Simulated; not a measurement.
# ZnP2: one candidate structure, part 2 of 2

Where does ZnP2 go from the start given, structure listed in a database for this formula (P4_32_12, No. 96)?

DFT PBE, scalar-relativistic, plane waves, PAW. The steps go on from the part before.

### Step 4. Changed: chi_scale 0.0

input.yaml

```yaml
crystal:
  lattice:
    - [5.0985637511, 0.0, 0.0]
    - [0.0, 5.0985637511, 0.0]
    - [0.0, 0.0, 18.6115619605]
  atoms:
    - { symbol: Zn, position: [0.3455171112, 0.8627262456, 0.4492742542] }
    - { symbol: Zn, position: [0.6544828888, 0.1372737544, 0.9492742542] }
    - { symbol: Zn, position: [0.8627262456, 0.3455171112, 0.5507257458] }
    - { symbol: Zn, position: [0.3627262456, 0.1544828888, 0.6992742542] }
    - { symbol: Zn, position: [0.6372737544, 0.8455171112, 0.1992742542] }
    - { symbol: Zn, position: [0.1544828888, 0.3627262456, 0.3007257458] }
    - { symbol: Zn, position: [0.8455171112, 0.6372737544, 0.8007257458] }
    - { symbol: Zn, position: [0.1372737544, 0.6544828888, 0.0507257458] }
    - { symbol: P, position: [0.9910419056, 0.0180893986, 0.3759244519] }
    - { symbol: P, position: [0.0089580944, 0.9819106014, 0.8759244519] }
    - { symbol: P, position: [0.0180893986, 0.9910419056, 0.6240755481] }
    - { symbol: P, position: [0.5180893986, 0.5089580944, 0.6259244519] }
    - { symbol: P, position: [0.4819106014, 0.4910419056, 0.1259244519] }
    - { symbol: P, position: [0.5089580944, 0.5180893986, 0.3740755481] }
    - { symbol: P, position: [0.4910419056, 0.4819106014, 0.8740755481] }
    - { symbol: P, position: [0.9819106014, 0.0089580944, 0.1240755481] }
    - { symbol: P, position: [0.8031603987, 0.3190688648, 0.0592845264] }
    - { symbol: P, position: [0.1809311352, 0.3031603987, 0.8092845264] }
    - { symbol: P, position: [0.8190688648, 0.6968396013, 0.3092845264] }
    - { symbol: P, position: [0.3031603987, 0.1809311352, 0.1907154736] }
    - { symbol: P, position: [0.6968396013, 0.8190688648, 0.6907154736] }
    - { symbol: P, position: [0.1968396013, 0.6809311352, 0.5592845264] }
    - { symbol: P, position: [0.3190688648, 0.8031603987, 0.9407154736] }
    - { symbol: P, position: [0.6809311352, 0.1968396013, 0.4407154736] }
basis:
  ecutwfc: 420
kpoints:
  mp_grid: { grid: [6, 6, 2] }
hamiltonian:
  xc: pbe
scf:
  occupations: { method: gaussian, width: 0.02 }
  initial_density: { chi_scale: 0.0 }
output:
  forces: true
  eigenvalues: true
  stress: true
```

The run is started by

```bash
> dft run input.yaml --threads 1 --pin off --max-ram 2560MiB --backend cpu --events-out ev --progress --plain --runs-dir out
```

Output:

```text
Warning: RAYON_NUM_THREADS=1 ignored (pool sized by the plan → 1); use --threads N
Engine: dft, aarch64-unknown-linux-gnu
Pseudopotentials: kind: paw
Pseudopotential: Zn, paw, valence charge 12, recommended cutoff 420 eV (normal), Zn.paw
Pseudopotential: P, paw, valence charge 5, recommended cutoff 420 eV (normal), P.paw
Functional definition: PBE
  parameter kappa = 0.804
  parameter beta = 0.06672455060314922
  exchange = pbe_x(kappa = kappa, mu = beta*pi^2/3)
  correlation = pbe_c(beta = beta)
Crystal: 24 atoms, lattice volume = 483.814 Å³
Basis set: ecut = 420 eV, 9463 PW (Γ), exchange–correlation on 72×72×250 points (8 copies of the dense FFT grid, shifted against one another)
Bands: 112, of which v1, the nominal top of the filled ones, is band 88 counted from 1 (87 counted from 0)
Symmetry: 8 space group operations
Space group: P43212 (ITA 96), of the structure as read, at distance tolerance 7.9e-5 Å
k-points: 20 of 72
Non-local potential: Zn, projectors of the file, l = 0: 2, l = 1: 2, l = 2: 3, l = 3: 1
Non-local potential: P, projectors of the file, l = 0: 2, l = 1: 2, l = 2: 2
PAW form: soft (Blöchl's): semilocal exchange-correlation on the pseudo side does not see the compensation charge
PAW one-centre angular grid: Zn, 590 points (default); XC on 64 Gauss nodes
PAW one-centre angular grid: P, 110 points (default); XC on 64 Gauss nodes
Initial density: superposition of atomic densities (chi_scale 0, normalization cell)
Initial wavefunctions: pseudopotential atomic-orbital guess
Functional: x = pbe(κ = 0.804, μ = 0.2195149727645171), c = pbe(β = 0.06672455060314922)
SCF iter   1: F=—  HF=-38653.095362 eV  |F-HF|=—  |Δ(HF+E_count)|=         —  Δρ=4.82e-2  dr2=1.28e1  ethr=3.10e-3  ⟨swp⟩=8.4  Hψ=11038  notcnv=0  defer=61
preconditioner: auto → Resta (q_TF=auto, 2.305 Å⁻¹)  ε∞=7.5  [insulator: Δε(μ)=1.538 eV  Ē_g=8.785 eV  σ=0.020 eV  W_gap=1.00  n_scr=92 (ndim 8)  ℏωp=22.4 eV  f_vac=0.000  D(μ)=0.00/eV (n_scr^D=0)  ε∞_Penn≈7.5]
SCF iter   2: F=—  HF=-38650.582634 eV  |F-HF|=—  |Δ(HF+E_count)|=    2.51e0  Δρ=2.63e-2  dr2=2.64e0  ethr=3.10e-3  ⟨swp⟩=3.0  Hψ=4314  notcnv=0  defer=345
SCF iter   3: F=—  HF=-38649.929470 eV  |F-HF|=—  |Δ(HF+E_count)|=   6.53e-1  Δρ=1.50e-2  dr2=1.11e0  ethr=1.50e-3  ⟨swp⟩=2.2  Hψ=4179  notcnv=0  defer=347
SCF iter   4: F=—  HF=-38649.674722 eV  |F-HF|=—  |Δ(HF+E_count)|=   2.55e-1  Δρ=3.37e-3  dr2=6.83e-2  ethr=6.31e-4  ⟨swp⟩=3.0  Hψ=3635  notcnv=0  defer=347
SCF iter   5: F=—  HF=-38649.693913 eV  |F-HF|=—  |Δ(HF+E_count)|=   1.92e-2  Δρ=7.79e-4  dr2=6.11e-3  ethr=3.88e-5  ⟨swp⟩=4.2  Hψ=4903  notcnv=0  defer=146
automatic band count: iteration 5 solves 102 bands in place of 112: the levels show a gap, and the empty bands left out lie too high to hold charge; the band table lists the bands solved (type scf.n_extra_bands for more)
SCF iter   6: F=—  HF=-38649.699292 eV  |F-HF|=—  |Δ(HF+E_count)|=   5.38e-3  Δρ=4.13e-4  dr2=4.87e-4  ethr=3.47e-6  ⟨swp⟩=2.0  Hψ=3780  notcnv=0  defer=146
SCF iter   7: F=—  HF=-38649.699633 eV  |F-HF|=—  |Δ(HF+E_count)|=   3.42e-4  Δρ=1.39e-4  dr2=7.16e-5  ethr=2.77e-7  ⟨swp⟩=2.0  Hψ=2665  notcnv=0  defer=146
SCF iter   8: F=—  HF=-38649.699683 eV  |F-HF|=—  |Δ(HF+E_count)|=   4.93e-5  Δρ=2.66e-5  dr2=2.94e-6  ethr=4.07e-8  ⟨swp⟩=2.0  Hψ=3631  notcnv=0  defer=146
SCF iter   9: F=—  HF=-38649.699686 eV  |F-HF|=—  |Δ(HF+E_count)|=   2.91e-6  Δρ=9.21e-6  dr2=4.98e-7  ethr=1.67e-9  ⟨swp⟩=3.0  Hψ=3961  notcnv=0  defer=146
SCF iter  10: F=-38649.699686 eV  HF=-38649.699686 eV  |F-HF|=3.31e-8  |Δ(HF+E_count)|=   4.65e-7  Δρ=2.33e-6  dr2=3.05e-8  ethr=5.68e-11  ⟨swp⟩=14.5  Hψ=10695  notcnv=0
SCF 1 converged in 10 iterations: F = -38649.699686 eV  dr2 = 3.05e-8
SCF converged after 10 iterations
Free energy (F): -38649.699686 eV
Harris-Foulkes:  -38649.699686 eV  (|F-HF|=3.31e-8)
Internal energy: -38649.699686 eV  (E = F + TS)
E sigma→0 (E₀):  -38649.699686 eV
Fermi energy:    6.873567 eV
--- Per-component energies (eV) ---
  E_band       = 57.989028
  E_kinetic    = 2173.190611
  E_local      = -17441.740334  (includes V_loc(G=0)·N_el)
  E_nonlocal   = 5425.958926
  E_hartree    = 7274.016696
  E_xc         = -2085.958454
  E_vxc        = -1393.341860  (∫ρ·V_xc dr)
  E_paw        = -23707.858976  (= ΣΔE_a)
  E_vpaw       = -3254.121541  (= ΣTr[D̂ρ^β])
  E_aug_tail   = -0.002812  (compensation charges beyond the density's cutoff)
  E_ewald      = -10287.305342
  E_smearing   = -0.000000  (= −TS)
  E_closure    = 0.000000  (closes the sum)
  Σ components = -38649.699686   (vs F -38649.699686, Δ=0.00e0)
--- Forces (eV/Å), atoms counted from 1 ---
  atom   1  Zn     0.00251206     0.00104468    -0.00160822
  atom   2  Zn    -0.00251206    -0.00104468    -0.00160822
  atom   3  Zn     0.00104468     0.00251206     0.00160822
  atom   4  Zn     0.00104468    -0.00251206    -0.00160822
  atom   5  Zn    -0.00104468     0.00251206    -0.00160822
  atom   6  Zn    -0.00251206     0.00104468     0.00160822
  atom   7  Zn     0.00251206    -0.00104468     0.00160822
  atom   8  Zn    -0.00104468    -0.00251206     0.00160822
  atom   9  P      0.00274170     0.00056877     0.00032285
  atom  10  P     -0.00274170    -0.00056877     0.00032285
  atom  11  P      0.00056877     0.00274170    -0.00032285
  atom  12  P      0.00056877    -0.00274170     0.00032285
  atom  13  P     -0.00056877     0.00274170     0.00032285
  atom  14  P     -0.00274170     0.00056877    -0.00032285
  atom  15  P      0.00274170    -0.00056877    -0.00032285
  atom  16  P     -0.00056877    -0.00274170    -0.00032285
  atom  17  P      0.00119171    -0.00047091     0.00388287
  atom  18  P      0.00047091     0.00119171     0.00388287
  atom  19  P     -0.00047091    -0.00119171     0.00388287
  atom  20  P      0.00119171     0.00047091    -0.00388287
  atom  21  P     -0.00119171    -0.00047091    -0.00388287
  atom  22  P     -0.00119171     0.00047091     0.00388287
  atom  23  P     -0.00047091     0.00119171    -0.00388287
  atom  24  P      0.00047091    -0.00119171    -0.00388287
  max |Σ_I F_I| component: 9.71e-17 eV/Å
--- Stress (GPa, compression-positive) ---
        0.012314       0.000000       0.000000
        0.000000       0.012314       0.000000
        0.000000       0.000000      -0.014780
  P = ⅓ Tr σ = 0.0033 GPa (0.033 kbar)
--- Band table (eV; the first three rows and the last of 20) ---
  k-point 0: bands = ["-7.2871", "-7.1311", "-7.1311", "-6.9421", "-4.7001", "-4.4442", "-4.4442", "-4.2436", "-4.0733", "-4.0103", "-4.0103", "-3.9323", "-1.6298", "-1.5365", "-1.5365", "-1.4528", "-0.5585", "-0.5585", "-0.5514", "-0.5440", "-0.5186", "-0.5177", "-0.4787", "-0.4787", "-0.4539", "-0.4539", "-0.4467", "-0.4451", "-0.4441", "-0.4178", "-0.4178", "-0.3917", "-0.3892", "-0.3867", "-0.3577", "-0.3577", "-0.3254", "-0.3006", "-0.3006", "-0.2360", "-0.2307", "-0.2262", "-0.2262", "-0.2207", "-0.2172", "-0.1645", "-0.1634", "-0.1634", "-0.1452", "-0.1257", "-0.1257", "-0.0857", "0.1683", "0.2735", "0.2735", "0.8355", "0.8466", "0.9186", "0.9186", "1.0399", "1.4328", "1.7375", "1.8478", "1.8478", "1.9201", "2.0921", "2.0921", "2.7726", "3.3431", "3.4898", "3.7090", "3.7090", "3.8657", "4.0114", "4.0114", "4.0617", "4.1992", "4.4921", "4.4921", "4.5076", "4.6244", "4.9622", "4.9622", "5.3741", "5.3741", "5.4393", "5.5735", "6.0241", "7.6065", "7.7748", "8.0073", "8.0073", "8.2212", "8.2704", "8.2704", "8.4247", "8.4828", "8.9840", "8.9840", "9.2310", "9.3338", "9.5289"]
  k-point 1: bands = ["-7.2440", "-7.2440", "-7.0020", "-7.0020", "-4.6189", "-4.6189", "-4.2968", "-4.2968", "-4.0559", "-4.0559", "-3.9574", "-3.9574", "-1.6018", "-1.6018", "-1.4760", "-1.4760", "-0.5639", "-0.5639", "-0.5387", "-0.5387", "-0.5095", "-0.5095", "-0.5011", "-0.5011", "-0.4457", "-0.4457", "-0.4445", "-0.4445", "-0.4182", "-0.4182", "-0.4051", "-0.4051", "-0.3834", "-0.3834", "-0.3761", "-0.3761", "-0.3292", "-0.3292", "-0.2533", "-0.2533", "-0.2262", "-0.2262", "-0.2200", "-0.2200", "-0.2112", "-0.2112", "-0.1509", "-0.1509", "-0.1388", "-0.1388", "-0.1035", "-0.1035", "0.1784", "0.1784", "0.5820", "0.5820", "0.8666", "0.8666", "0.9735", "0.9735", "1.6696", "1.6696", "1.8086", "1.8086", "1.9072", "1.9072", "2.4930", "2.4930", "3.5673", "3.5673", "3.7222", "3.7222", "3.8486", "3.8486", "4.0050", "4.0050", "4.1973", "4.1973", "4.6307", "4.6307", "4.6480", "4.6480", "5.3920", "5.3920", "5.4175", "5.4175", "5.7106", "5.7106", "7.7272", "7.7272", "7.9632", "7.9632", "8.2660", "8.2660", "8.3088", "8.3088", "8.7750", "8.7750", "9.0180", "9.0180", "9.3801", "9.3801"]
  k-point 2: bands = ["-7.1953", "-7.0678", "-7.0233", "-6.8669", "-4.9668", "-4.9402", "-4.4564", "-4.4196", "-4.1745", "-4.1601", "-3.5773", "-3.5364", "-1.6906", "-1.6454", "-1.5091", "-1.4669", "-0.5590", "-0.5552", "-0.5406", "-0.5404", "-0.5171", "-0.5123", "-0.4774", "-0.4681", "-0.4564", "-0.4538", "-0.4455", "-0.4314", "-0.4302", "-0.4253", "-0.4221", "-0.3984", "-0.3946", "-0.3768", "-0.3511", "-0.3460", "-0.3187", "-0.3164", "-0.2861", "-0.2564", "-0.2352", "-0.2345", "-0.2312", "-0.2216", "-0.2160", "-0.2045", "-0.1758", "-0.1690", "-0.1624", "-0.1499", "-0.1254", "-0.1085", "0.1508", "0.2208", "0.3040", "0.7599", "0.9057", "0.9724", "0.9760", "1.0633", "1.6388", "1.6851", "1.7465", "1.7704", "1.8848", "2.2124", "2.2990", "2.8625", "3.3037", "3.4352", "3.4533", "3.6931", "3.7428", "3.7550", "3.9521", "3.9535", "4.0157", "4.2186", "4.2484", "4.7494", "4.7709", "4.8640", "4.9536", "5.2950", "5.4445", "5.7129", "5.8422", "5.8558", "7.7412", "7.8145", "8.0592", "8.1011", "8.3512", "8.4312", "8.7822", "8.8556", "8.9383", "9.0541", "9.1713", "9.2758", "9.4414", "9.5758"]
  k-point 19: bands = ["-6.1046", "-6.1046", "-6.1046", "-6.1046", "-5.9865", "-5.9865", "-5.9865", "-5.9865", "-3.0138", "-3.0138", "-3.0138", "-3.0138", "-2.5797", "-2.5797", "-2.5797", "-2.5797", "-0.5545", "-0.5545", "-0.5545", "-0.5545", "-0.4523", "-0.4523", "-0.4523", "-0.4523", "-0.4050", "-0.4050", "-0.4050", "-0.4050", "-0.3815", "-0.3815", "-0.3815", "-0.3815", "-0.3474", "-0.3474", "-0.3474", "-0.3474", "-0.3034", "-0.3034", "-0.3034", "-0.3034", "-0.2575", "-0.2575", "-0.2575", "-0.2575", "-0.2336", "-0.2336", "-0.2336", "-0.2336", "-0.1936", "-0.1936", "-0.1936", "-0.1936", "-0.1618", "-0.1618", "-0.1618", "-0.1618", "0.6775", "0.6775", "0.6775", "0.6775", "1.8300", "1.8300", "1.8300", "1.8300", "2.0598", "2.0598", "2.0598", "2.0598", "3.4312", "3.4312", "3.4312", "3.4312", "4.2759", "4.2759", "4.2759", "4.2759", "5.3533", "5.3533", "5.3533", "5.3533", "5.5284", "5.5284", "5.5284", "5.5284", "5.8131", "5.8131", "5.8131", "5.8131", "8.5702", "8.5702", "8.5702", "8.5702", "9.2953", "9.2953", "9.2953", "9.2953", "10.0167", "10.0167", "10.0167", "10.0167", "10.1397", "10.1397"]
```

Wall time 1.9 min (1 thread of Arm Neoverse V2, shared host); peak memory 1.1 GiB.

```
    run     ending  energy change  pressure (GPa)  gap (eV)  force (eV/Å)  cycles     time
 step 3  converged              0             0.0      1.47          0.00       -   11 min
variant  converged   0.0 meV/atom             0.0      1.47          0.00      10  1.9 min
```

The changed start doesn't alter the result here (within 0.5 meV/atom).

### Step 5. Results

This closing draws on all 2 parts. Changes of volume or cell count from the first structure of part 1.

Formation energies count from the elements, computed with the same settings in runs not shown here.

```
                          quantity                                                                       value
                              cell  a = 5.099 Å, b = 5.099 Å, c = 18.612 Å, α = 90.00°, β = 90.00°, γ = 90.00°
                       space group                                                           P4_32_12 (No. 96)
                            volume                                                               20.16 Å³/atom
                   gap on the mesh                                                                     1.47 eV
formation energy from the elements                                                              -0.278 eV/atom
```

The space group stayed P4_32_12, and from the first guess the volume went from 19.59 to 20.16 Å³/atom. With -0.28 eV/atom it lies under the elements, which doesn't yet make it stable against other compounds of them.

The gaps are Kohn-Sham values of a semilocal functional, not quasiparticle or optical gaps. Such gaps usually fall short of the measured ones.
